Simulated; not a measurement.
# GaGeH2 (quartet): PBE, r2SCAN, PBE0, B3LYP, wB97M-V, B2PLYP over vertical spin and charge gaps, cc-pVDZ, part 2 of 3

Gaussian basis; cc-pVDZ, all electrons in the functionals, frozen cores in the correlation of double hybrids and RPA.

## Step 14: PBE0, charge 0, sextet

Contents of in.yaml:

```yaml
crystal:
  periodic: [false, false, false]
  atoms:
    - {symbol: Ge, position_ang: [0.000000, 0.000000, 1.138203]}
    - {symbol: Ga, position_ang: [0.000000, 0.000000, -1.243589]}
    - {symbol: H, position_ang: [0.000000, 1.280702, 1.997986]}
    - {symbol: H, position_ang: [0.000000, -1.280701, 1.997986]}
basis:
  gaussian: {orbitals: cc-pVDZ}
magnetization: {spin_polarized: true, initial_magnetization: 5}
hamiltonian: {xc: {name: PBE0}}
output: {forces: true, orbitals: {seedname: orbitals}}
```

Started as:

```
dft run in.yaml --threads 1 --pin off --events-out ev --progress --plain --max-ram 2816MiB --backend cpu
```

The program printed:

```text
Functional definition: PBE0
  name "PBE0"
  cite "Adamo & Barone, J. Chem. Phys. 110, 6158 (1999) doi:10.1063/1.478522"
  cite "Perdew, Burke & Ernzerhof, Phys. Rev. Lett. 77, 3865 (1996) doi:10.1103/PhysRevLett.77.3865"
  parent pbe
  parameter a = 0.25
  parameter kappa = 0.804
  parameter beta = 0.06672455060314922
  exchange = (1 - a)*pbe_x(kappa = kappa, mu = beta*pi^2/3) + a*exact_x
  correlation = pbe_c(beta = beta)
737 factors; integrals over basis functions are off by at most 1.2e-3 eV
mean field evaluation 1: about -108902.2489 eV, gradient 7.8e0 eV
mean field evaluation 2: about -108892.3941 eV, gradient 2.7e1 eV
mean field evaluation 4: about -108903.0216 eV, gradient 1.1e0 eV
mean field evaluation 8: about -108903.0563 eV, gradient 2.2e-2 eV
mean field evaluation 16: about -108903.1971 eV, gradient 2.5e0 eV
mean field evaluation 32: about -108903.0563 eV, gradient 2.0e-5 eV
mean field -108903.93102416 eV, -4002.1456474021 hartree, gradient 1.8e-5 eV, S^2 8.753446; 3 other end points of the search recorded, 0 dependent functions left out
the calculation of the forces begins
reference -108903.93105045 eV, -4002.1456483683 hartree; 35, 30 occupied and 29, 34 virtual orbitals, 737 factors
Total energy: -108903.93105045 eV, -4002.1456483683 hartree
Atom 0 at     0.000000     0.000000     1.138203 Å, force     0.000000    -0.000000     3.137932 eV/Å
Atom 1 at     0.000000     0.000000    -1.243589 Å, force     0.000000     0.000000    -2.716885 eV/Å
Atom 2 at     0.000000     1.280702     1.997986 Å, force    -0.000000     0.499194    -0.210523 eV/Å
Atom 3 at     0.000000    -1.280701     1.997986 Å, force    -0.000000    -0.499194    -0.210523 eV/Å
Dipole moment:     0.000000     0.000000     0.469431 e Å
```

Wall time 7.5 s (1 thread of AMD EPYC 7R13, shared host); peak memory 0.25 GiB.

From the report: ⟨S²⟩ of the determinant 8.753 (pure sextet: 8.75).

From charge 0, quartet: +591.9 kJ/mol.

## Step 15: PBE0, charge 1, triplet

in.yaml, as its differences from that of step 14:

```diff
@@ -9,4 +9,5 @@
   gaussian: {orbitals: cc-pVDZ}
-magnetization: {spin_polarized: true, initial_magnetization: 5}
+total_charge: 1
+magnetization: {spin_polarized: true, initial_magnetization: 2}
 hamiltonian: {xc: {name: PBE0}}
-output: {forces: true, orbitals: {seedname: orbitals}}
+output: {orbitals: {seedname: orbitals}}
```

Launched as before.

The program printed, cut to the lines that bear on the results:

```text
Functional definition: PBE0
  name "PBE0"
  cite "Adamo & Barone, J. Chem. Phys. 110, 6158 (1999) doi:10.1063/1.478522"
  cite "Perdew, Burke & Ernzerhof, Phys. Rev. Lett. 77, 3865 (1996) doi:10.1103/PhysRevLett.77.3865"
  parent pbe
[...]
737 factors; integrals over basis functions are off by at most 1.2e-3 eV
[...]
mean field -108903.88432026 eV, -4002.1439310656 hartree, gradient 3.4e-5 eV, S^2 2.005831; 0 other end points of the search recorded, 0 dependent functions left out
reference -108903.88434801 eV, -4002.1439320853 hartree; 33, 31 occupied and 31, 33 virtual orbitals, 737 factors
Total energy: -108903.88434801 eV, -4002.1439320853 hartree
```

Run time: 2.8 s. Hardware: 1 thread of AMD EPYC 7R13, shared host.

From the report: ⟨S²⟩ of the determinant 2.006 (pure triplet: 2.00).

From charge 0, quartet: +596.4 kJ/mol.

## Step 16: PBE0, charge 1, quintet

in.yaml, as its differences from that of step 15:

```diff
@@ -10,4 +10,4 @@
 total_charge: 1
-magnetization: {spin_polarized: true, initial_magnetization: 2}
+magnetization: {spin_polarized: true, initial_magnetization: 4}
 hamiltonian: {xc: {name: PBE0}}
-output: {orbitals: {seedname: orbitals}}
+output: {forces: true, orbitals: {seedname: orbitals}}
```

Same command.

The program printed:

```text
Functional definition: PBE0
  name "PBE0"
  cite "Adamo & Barone, J. Chem. Phys. 110, 6158 (1999) doi:10.1063/1.478522"
  cite "Perdew, Burke & Ernzerhof, Phys. Rev. Lett. 77, 3865 (1996) doi:10.1103/PhysRevLett.77.3865"
  parent pbe
  parameter a = 0.25
  parameter kappa = 0.804
  parameter beta = 0.06672455060314922
  exchange = (1 - a)*pbe_x(kappa = kappa, mu = beta*pi^2/3) + a*exact_x
  correlation = pbe_c(beta = beta)
737 factors; integrals over basis functions are off by at most 1.2e-3 eV
mean field evaluation 1: about -108897.2838 eV, gradient 9.1e0 eV
mean field evaluation 2: about -108897.3876 eV, gradient 9.2e0 eV
mean field evaluation 4: about -108898.1983 eV, gradient 4.9e-1 eV
mean field evaluation 8: about -108898.2196 eV, gradient 2.6e-2 eV
mean field evaluation 16: about -108898.2196 eV, gradient 7.2e-5 eV
mean field evaluation 32: about -108898.1620 eV, gradient 2.1e-4 eV
mean field -108898.21961529 eV, -4001.9357569977 hartree, gradient 2.6e-9 eV, S^2 6.019649; 4 other end points of the search recorded, 0 dependent functions left out
the calculation of the forces begins
reference -108898.21964433 eV, -4001.9357580649 hartree; 34, 30 occupied and 30, 34 virtual orbitals, 737 factors
Total energy: -108898.21964433 eV, -4001.9357580649 hartree
Atom 0 at     0.000000     0.000000     1.138203 Å, force     0.000000    -0.000000    -4.571515 eV/Å
Atom 1 at     0.000000     0.000000    -1.243589 Å, force     0.000000     0.000000    -0.253492 eV/Å
Atom 2 at     0.000000     1.280702     1.997986 Å, force    -0.000000     1.157765     2.412504 eV/Å
Atom 3 at     0.000000    -1.280701     1.997986 Å, force    -0.000000    -1.157765     2.412504 eV/Å
Dipole moment:     0.000000     0.000000     0.604720 e Å
```

Run time: 11 s. Hardware: 1 thread of AMD EPYC 7R13, shared host; peak memory 0.27 GiB.

From the report: ⟨S²⟩ of the determinant 6.020 (pure quintet: 6.00).

From charge 0, quartet: +1142.9 kJ/mol.

## Step 17: B3LYP, charge 0, quartet

in.yaml, as its differences from that of step 16:

```diff
@@ -9,5 +9,3 @@
   gaussian: {orbitals: cc-pVDZ}
-total_charge: 1
-magnetization: {spin_polarized: true, initial_magnetization: 4}
-hamiltonian: {xc: {name: PBE0}}
-output: {forces: true, orbitals: {seedname: orbitals}}
+magnetization: {spin_polarized: true, initial_magnetization: 3}
+hamiltonian: {xc: {name: B3LYP}}
```

Launched as before.

The program printed, cut to the lines that bear on the results:

```text
Functional definition: B3LYP
  name "B3LYP"
  cite "Stephens, Devlin, Chabalowski & Frisch, J. Phys. Chem. 98, 11623 (1994) doi:10.1021/j100096a001"
  cite "Becke, Phys. Rev. A 38, 3098 (1988) doi:10.1103/PhysRevA.38.3098"
  cite "Lee, Yang & Parr, Phys. Rev. B 37, 785 (1988) doi:10.1103/PhysRevB.37.785"
  cite "Vosko, Wilk & Nusair, Can. J. Phys. 58, 1200 (1980) doi:10.1139/p80-159"
[...]
737 factors; integrals over basis functions are off by at most 1.2e-3 eV
[...]
mean field -108926.65015270 eV, -4002.9805599766 hartree, gradient 2.9e-5 eV, S^2 3.752947; 1 other end points of the search recorded, 0 dependent functions left out
reference -108926.65036478 eV, -4002.9805677704 hartree; 34, 31 occupied and 30, 33 virtual orbitals, 737 factors
Total energy: -108926.65036478 eV, -4002.9805677704 hartree
```

It took 3.1 s on 1 thread of AMD EPYC 7R13, shared host.

From the report: ⟨S²⟩ of the determinant 3.753 (pure quartet: 3.75).

## Step 18: B3LYP, charge 0, doublet

in.yaml, as its differences from that of step 17:

```diff
@@ -9,3 +9,3 @@
   gaussian: {orbitals: cc-pVDZ}
-magnetization: {spin_polarized: true, initial_magnetization: 3}
+magnetization: {spin_polarized: true, initial_magnetization: 1}
 hamiltonian: {xc: {name: B3LYP}}
```

Launched as before.

The program printed, cut to the lines that bear on the results:

```text
Functional definition: B3LYP
  name "B3LYP"
  cite "Stephens, Devlin, Chabalowski & Frisch, J. Phys. Chem. 98, 11623 (1994) doi:10.1021/j100096a001"
  cite "Becke, Phys. Rev. A 38, 3098 (1988) doi:10.1103/PhysRevA.38.3098"
  cite "Lee, Yang & Parr, Phys. Rev. B 37, 785 (1988) doi:10.1103/PhysRevB.37.785"
  cite "Vosko, Wilk & Nusair, Can. J. Phys. 58, 1200 (1980) doi:10.1139/p80-159"
[...]
737 factors; integrals over basis functions are off by at most 1.2e-3 eV
[...]
mean field -108928.54387082 eV, -4003.0501528338 hartree, gradient 2.6e-5 eV, S^2 0.752583; 1 other end points of the search recorded, 0 dependent functions left out
reference -108928.54407994 eV, -4003.0501605187 hartree; 33, 32 occupied and 31, 32 virtual orbitals, 737 factors
Total energy: -108928.54407994 eV, -4003.0501605187 hartree
```

Wall time 3 s (1 thread of AMD EPYC 7R13, shared host).

From the report: ⟨S²⟩ of the determinant 0.753 (pure doublet: 0.75).

From charge 0, quartet: -182.7 kJ/mol.

## Step 19: B3LYP, charge 0, sextet

in.yaml, as its differences from that of step 18:

```diff
@@ -9,3 +9,3 @@
   gaussian: {orbitals: cc-pVDZ}
-magnetization: {spin_polarized: true, initial_magnetization: 1}
+magnetization: {spin_polarized: true, initial_magnetization: 5}
 hamiltonian: {xc: {name: B3LYP}}
```

The command is unchanged.

The program printed, cut to the lines that bear on the results:

```text
Functional definition: B3LYP
  name "B3LYP"
  cite "Stephens, Devlin, Chabalowski & Frisch, J. Phys. Chem. 98, 11623 (1994) doi:10.1021/j100096a001"
  cite "Becke, Phys. Rev. A 38, 3098 (1988) doi:10.1103/PhysRevA.38.3098"
  cite "Lee, Yang & Parr, Phys. Rev. B 37, 785 (1988) doi:10.1103/PhysRevB.37.785"
  cite "Vosko, Wilk & Nusair, Can. J. Phys. 58, 1200 (1980) doi:10.1139/p80-159"
[...]
737 factors; integrals over basis functions are off by at most 1.2e-3 eV
[...]
mean field -108920.14506020 eV, -4002.7415022365 hartree, gradient 7.4e-6 eV, S^2 8.752676; 4 other end points of the search recorded, 0 dependent functions left out
reference -108920.14527129 eV, -4002.7415099939 hartree; 35, 30 occupied and 29, 34 virtual orbitals, 737 factors
Total energy: -108920.14527129 eV, -4002.7415099939 hartree
```

Wall time 7 s (1 thread of AMD EPYC 7R13, shared host).

From the report: ⟨S²⟩ of the determinant 8.753 (pure sextet: 8.75).

From charge 0, quartet: +627.6 kJ/mol.

## Step 20: B3LYP, charge 1, triplet

in.yaml, as its differences from that of step 19:

```diff
@@ -9,3 +9,4 @@
   gaussian: {orbitals: cc-pVDZ}
-magnetization: {spin_polarized: true, initial_magnetization: 5}
+total_charge: 1
+magnetization: {spin_polarized: true, initial_magnetization: 2}
 hamiltonian: {xc: {name: B3LYP}}
```

Same command.

The program printed, cut to the lines that bear on the results:

```text
Functional definition: B3LYP
  name "B3LYP"
  cite "Stephens, Devlin, Chabalowski & Frisch, J. Phys. Chem. 98, 11623 (1994) doi:10.1021/j100096a001"
  cite "Becke, Phys. Rev. A 38, 3098 (1988) doi:10.1103/PhysRevA.38.3098"
  cite "Lee, Yang & Parr, Phys. Rev. B 37, 785 (1988) doi:10.1103/PhysRevB.37.785"
  cite "Vosko, Wilk & Nusair, Can. J. Phys. 58, 1200 (1980) doi:10.1139/p80-159"
[...]
737 factors; integrals over basis functions are off by at most 1.2e-3 eV
[...]
mean field -108920.57772994 eV, -4002.7574025560 hartree, gradient 3.8e-5 eV, S^2 2.003775; 0 other end points of the search recorded, 0 dependent functions left out
reference -108920.57794189 eV, -4002.7574103450 hartree; 33, 31 occupied and 31, 33 virtual orbitals, 737 factors
Total energy: -108920.57794189 eV, -4002.7574103450 hartree
```

Run time: 2.8 s. Hardware: 1 thread of AMD EPYC 7R13, shared host.

From the report: ⟨S²⟩ of the determinant 2.004 (pure triplet: 2.00).

From charge 0, quartet: +585.9 kJ/mol.

## Step 21: B3LYP, charge 1, quintet

in.yaml, as its differences from that of step 20:

```diff
@@ -10,3 +10,3 @@
 total_charge: 1
-magnetization: {spin_polarized: true, initial_magnetization: 2}
+magnetization: {spin_polarized: true, initial_magnetization: 4}
 hamiltonian: {xc: {name: B3LYP}}
```

The command is unchanged.

The program printed, cut to the lines that bear on the results:

```text
Functional definition: B3LYP
  name "B3LYP"
  cite "Stephens, Devlin, Chabalowski & Frisch, J. Phys. Chem. 98, 11623 (1994) doi:10.1021/j100096a001"
  cite "Becke, Phys. Rev. A 38, 3098 (1988) doi:10.1103/PhysRevA.38.3098"
  cite "Lee, Yang & Parr, Phys. Rev. B 37, 785 (1988) doi:10.1103/PhysRevB.37.785"
  cite "Vosko, Wilk & Nusair, Can. J. Phys. 58, 1200 (1980) doi:10.1139/p80-159"
[...]
737 factors; integrals over basis functions are off by at most 1.2e-3 eV
[...]
mean field -108914.74098956 eV, -4002.5429063035 hartree, gradient 6.2e-6 eV, S^2 6.015123; 5 other end points of the search recorded, 0 dependent functions left out
reference -108914.74120179 eV, -4002.5429141028 hartree; 34, 30 occupied and 30, 34 virtual orbitals, 737 factors
Total energy: -108914.74120179 eV, -4002.5429141028 hartree
```

Run time: 7.5 s. Hardware: 1 thread of AMD EPYC 7R13, shared host; peak memory 0.25 GiB.

From the report: ⟨S²⟩ of the determinant 6.015 (pure quintet: 6.00).

From charge 0, quartet: +1149.1 kJ/mol.

## Step 22: wB97M-V, charge 0, quartet

in.yaml, as its differences from that of step 21:

```diff
@@ -9,4 +9,4 @@
   gaussian: {orbitals: cc-pVDZ}
-total_charge: 1
-magnetization: {spin_polarized: true, initial_magnetization: 4}
-hamiltonian: {xc: {name: B3LYP}}
+magnetization: {spin_polarized: true, initial_magnetization: 3}
+hamiltonian: {xc: {name: wB97M-V}}
+output: {orbitals: {seedname: orbitals}}
```

The command is unchanged.

The program printed, cut to the lines that bear on the results:

```text
Functional definition: wB97M-V
  name "wB97M-V"
  cite "Mardirossian & Head-Gordon, J. Chem. Phys. 144, 214110 (2016) doi:10.1063/1.4952647"
  cite "Becke, J. Chem. Phys. 107, 8554 (1997) doi:10.1063/1.475007"
  cite "Vydrov & Van Voorhis, J. Chem. Phys. 133, 244103 (2010) doi:10.1063/1.3521275"
  # Of w^i u^j: cxij and so on, Table III.
[...]
  gx(w, u) = 1 - cx + cx01*u + cx10*w
[...]
737 factors; integrals over basis functions are off by at most 1.2e-3 eV
202 factors; integrals over basis functions are off by at most 8.6e-6 eV
[...]
mean field -108917.77629838 eV, -4002.6544518449 hartree, gradient 2.8e-5 eV, S^2 3.756194; 1 other end points of the search recorded, 0 dependent functions left out
reference -108917.77633378 eV, -4002.6544531460 hartree; 34, 31 occupied and 30, 33 virtual orbitals, 737 factors
Total energy: -108917.77633378 eV, -4002.6544531460 hartree
```

Wall time 13 s (1 thread of AMD EPYC 7R13, shared host); peak memory 0.38 GiB.

From the report: ⟨S²⟩ of the determinant 3.756 (pure quartet: 3.75).

## Step 23: wB97M-V, charge 0, doublet

in.yaml, as its differences from that of step 22:

```diff
@@ -9,4 +9,4 @@
   gaussian: {orbitals: cc-pVDZ}
-magnetization: {spin_polarized: true, initial_magnetization: 3}
+magnetization: {spin_polarized: true, initial_magnetization: 1}
 hamiltonian: {xc: {name: wB97M-V}}
-output: {orbitals: {seedname: orbitals}}
+output: {forces: true, orbitals: {seedname: orbitals}}
```

Launched as before.

The program printed:

```text
Functional definition: wB97M-V
  name "wB97M-V"
  cite "Mardirossian & Head-Gordon, J. Chem. Phys. 144, 214110 (2016) doi:10.1063/1.4952647"
  cite "Becke, J. Chem. Phys. 107, 8554 (1997) doi:10.1063/1.475007"
  cite "Vydrov & Van Voorhis, J. Chem. Phys. 133, 244103 (2010) doi:10.1063/1.3521275"
  # Of w^i u^j: cxij and so on, Table III.
  parameter omega = 0.3/bohr
  parameter cx = 0.15
  parameter cx01 = 1.007
  parameter cx10 = 0.259
  parameter css00 = 0.443
  parameter css04 = -1.437
  parameter css10 = -4.535
  parameter css20 = -3.390
  parameter css43 = 4.278
  parameter cos00 = 1.000
  parameter cos10 = 1.358
  parameter cos20 = 2.924
  parameter cos21 = -8.812
  parameter cos60 = -1.390
  parameter cos61 = 9.142
  parameter b = 6.0
  parameter c = 0.01
  gx(w, u) = 1 - cx + cx01*u + cx10*w
  gss(w, u) = css00 + css04*u^4 + css10*w + css20*w^2 + css43*w^4*u^3
  gos(w, u) = cos00 + cos10*w + (cos20 + cos21*u)*w^2 + (cos60 + cos61*u)*w^6
  exchange = spin_sum(e_x_unif_sr(omega)*gx(b97_w, b97_u_x)) + cx*exact_x_sr(omega) + exact_x_lr(omega)
  correlation = spin_sum(e_c_pw_mod_same_spin*gss(b97_w, b97_u_same))
      + integral(e_c_pw_mod_opposite_spin*gos(b97_w_opposite, b97_u_opposite)) + vv10(b, c)
737 factors; integrals over basis functions are off by at most 1.2e-3 eV
202 factors; integrals over basis functions are off by at most 8.6e-6 eV
mean field evaluation 1: about -108919.2262 eV, gradient 5.5e0 eV
mean field evaluation 2: about -108919.5580 eV, gradient 2.2e0 eV
mean field evaluation 4: about -108919.6069 eV, gradient 1.8e-1 eV
mean field evaluation 8: about -108919.6155 eV, gradient 3.3e-2 eV
mean field evaluation 16: about -108919.6156 eV, gradient 8.4e-5 eV
mean field -108919.61558545 eV, -4002.7220443980 hartree, gradient 4.5e-5 eV, S^2 0.752637; 2 other end points of the search recorded, 0 dependent functions left out
the calculation of the forces begins
reference -108919.61562156 eV, -4002.7220457251 hartree; 33, 32 occupied and 31, 32 virtual orbitals, 737 factors
Total energy: -108919.61562156 eV, -4002.7220457251 hartree
Atom 0 at     0.000000     0.000000     1.138203 Å, force    -0.000000     0.000000     0.827044 eV/Å
Atom 1 at     0.000000     0.000000    -1.243589 Å, force    -0.000000    -0.000000    -1.360905 eV/Å
Atom 2 at     0.000000     1.280702     1.997986 Å, force     0.000000    -0.088916     0.266930 eV/Å
Atom 3 at     0.000000    -1.280701     1.997986 Å, force    -0.000000     0.088916     0.266930 eV/Å
Dipole moment:     0.000000     0.000000    -0.055260 e Å
```

Run time: 13 s. Hardware: 1 thread of AMD EPYC 7R13, shared host; peak memory 0.36 GiB.

From the report: ⟨S²⟩ of the determinant 0.753 (pure doublet: 0.75).

From charge 0, quartet: -177.5 kJ/mol.

## Step 24: wB97M-V, charge 0, sextet

in.yaml, as its differences from that of step 23:

```diff
@@ -9,3 +9,3 @@
   gaussian: {orbitals: cc-pVDZ}
-magnetization: {spin_polarized: true, initial_magnetization: 1}
+magnetization: {spin_polarized: true, initial_magnetization: 5}
 hamiltonian: {xc: {name: wB97M-V}}
```

Same command.

The program printed:

```text
Functional definition: wB97M-V
  name "wB97M-V"
  cite "Mardirossian & Head-Gordon, J. Chem. Phys. 144, 214110 (2016) doi:10.1063/1.4952647"
  cite "Becke, J. Chem. Phys. 107, 8554 (1997) doi:10.1063/1.475007"
  cite "Vydrov & Van Voorhis, J. Chem. Phys. 133, 244103 (2010) doi:10.1063/1.3521275"
  # Of w^i u^j: cxij and so on, Table III.
  parameter omega = 0.3/bohr
  parameter cx = 0.15
  parameter cx01 = 1.007
  parameter cx10 = 0.259
  parameter css00 = 0.443
  parameter css04 = -1.437
  parameter css10 = -4.535
  parameter css20 = -3.390
  parameter css43 = 4.278
  parameter cos00 = 1.000
  parameter cos10 = 1.358
  parameter cos20 = 2.924
  parameter cos21 = -8.812
  parameter cos60 = -1.390
  parameter cos61 = 9.142
  parameter b = 6.0
  parameter c = 0.01
  gx(w, u) = 1 - cx + cx01*u + cx10*w
  gss(w, u) = css00 + css04*u^4 + css10*w + css20*w^2 + css43*w^4*u^3
  gos(w, u) = cos00 + cos10*w + (cos20 + cos21*u)*w^2 + (cos60 + cos61*u)*w^6
  exchange = spin_sum(e_x_unif_sr(omega)*gx(b97_w, b97_u_x)) + cx*exact_x_sr(omega) + exact_x_lr(omega)
  correlation = spin_sum(e_c_pw_mod_same_spin*gss(b97_w, b97_u_same))
      + integral(e_c_pw_mod_opposite_spin*gos(b97_w_opposite, b97_u_opposite)) + vv10(b, c)
737 factors; integrals over basis functions are off by at most 1.2e-3 eV
202 factors; integrals over basis functions are off by at most 8.6e-6 eV
mean field evaluation 1: about -108909.3758 eV, gradient 9.2e0 eV
mean field evaluation 2: about -108910.2688 eV, gradient 4.7e0 eV
mean field evaluation 4: about -108910.4936 eV, gradient 5.7e-1 eV
mean field evaluation 8: about -108910.5263 eV, gradient 3.3e-2 eV
mean field evaluation 16: about -108910.5263 eV, gradient 6.3e-5 eV
mean field evaluation 32: about -108911.5095 eV, gradient 1.9e-5 eV
mean field -108911.50951722 eV, -4002.4241518854 hartree, gradient 1.6e-5 eV, S^2 8.752908; 2 other end points of the search recorded, 0 dependent functions left out
the calculation of the forces begins
reference -108911.50955135 eV, -4002.4241531395 hartree; 35, 30 occupied and 29, 34 virtual orbitals, 737 factors
Total energy: -108911.50955135 eV, -4002.4241531395 hartree
Atom 0 at     0.000000     0.000000     1.138203 Å, force     0.000000     0.000000     3.359822 eV/Å
Atom 1 at     0.000000     0.000000    -1.243589 Å, force     0.000000    -0.000000    -2.790218 eV/Å
Atom 2 at     0.000000     1.280702     1.997986 Å, force     0.000000     0.390532    -0.284802 eV/Å
Atom 3 at     0.000000    -1.280701     1.997986 Å, force    -0.000000    -0.390532    -0.284802 eV/Å
Dipole moment:     0.000000     0.000000     0.485299 e Å
```

Run time: 23 s. Hardware: 1 thread of AMD EPYC 7R13, shared host; peak memory 0.39 GiB.

From the report: ⟨S²⟩ of the determinant 8.753 (pure sextet: 8.75).

From charge 0, quartet: +604.7 kJ/mol.

## Step 25: wB97M-V, charge 1, triplet

in.yaml, as its differences from that of step 24:

```diff
@@ -9,4 +9,5 @@
   gaussian: {orbitals: cc-pVDZ}
-magnetization: {spin_polarized: true, initial_magnetization: 5}
+total_charge: 1
+magnetization: {spin_polarized: true, initial_magnetization: 2}
 hamiltonian: {xc: {name: wB97M-V}}
-output: {forces: true, orbitals: {seedname: orbitals}}
+output: {orbitals: {seedname: orbitals}}
```

Launched as before.

The program printed, cut to the lines that bear on the results:

```text
Functional definition: wB97M-V
  name "wB97M-V"
  cite "Mardirossian & Head-Gordon, J. Chem. Phys. 144, 214110 (2016) doi:10.1063/1.4952647"
  cite "Becke, J. Chem. Phys. 107, 8554 (1997) doi:10.1063/1.475007"
  cite "Vydrov & Van Voorhis, J. Chem. Phys. 133, 244103 (2010) doi:10.1063/1.3521275"
  # Of w^i u^j: cxij and so on, Table III.
[...]
  gx(w, u) = 1 - cx + cx01*u + cx10*w
[...]
737 factors; integrals over basis functions are off by at most 1.2e-3 eV
202 factors; integrals over basis functions are off by at most 8.6e-6 eV
[...]
mean field -108911.70695705 eV, -4002.4314076652 hartree, gradient 4.1e-5 eV, S^2 2.007444; 0 other end points of the search recorded, 0 dependent functions left out
reference -108911.70699458 eV, -4002.4314090443 hartree; 33, 31 occupied and 31, 33 virtual orbitals, 737 factors
Total energy: -108911.70699458 eV, -4002.4314090443 hartree
```

It took 11 s on 1 thread of AMD EPYC 7R13, shared host; peak memory 0.36 GiB.

From the report: ⟨S²⟩ of the determinant 2.007 (pure triplet: 2.00).

From charge 0, quartet: +585.6 kJ/mol.

(Continued in part 3 of 3.)
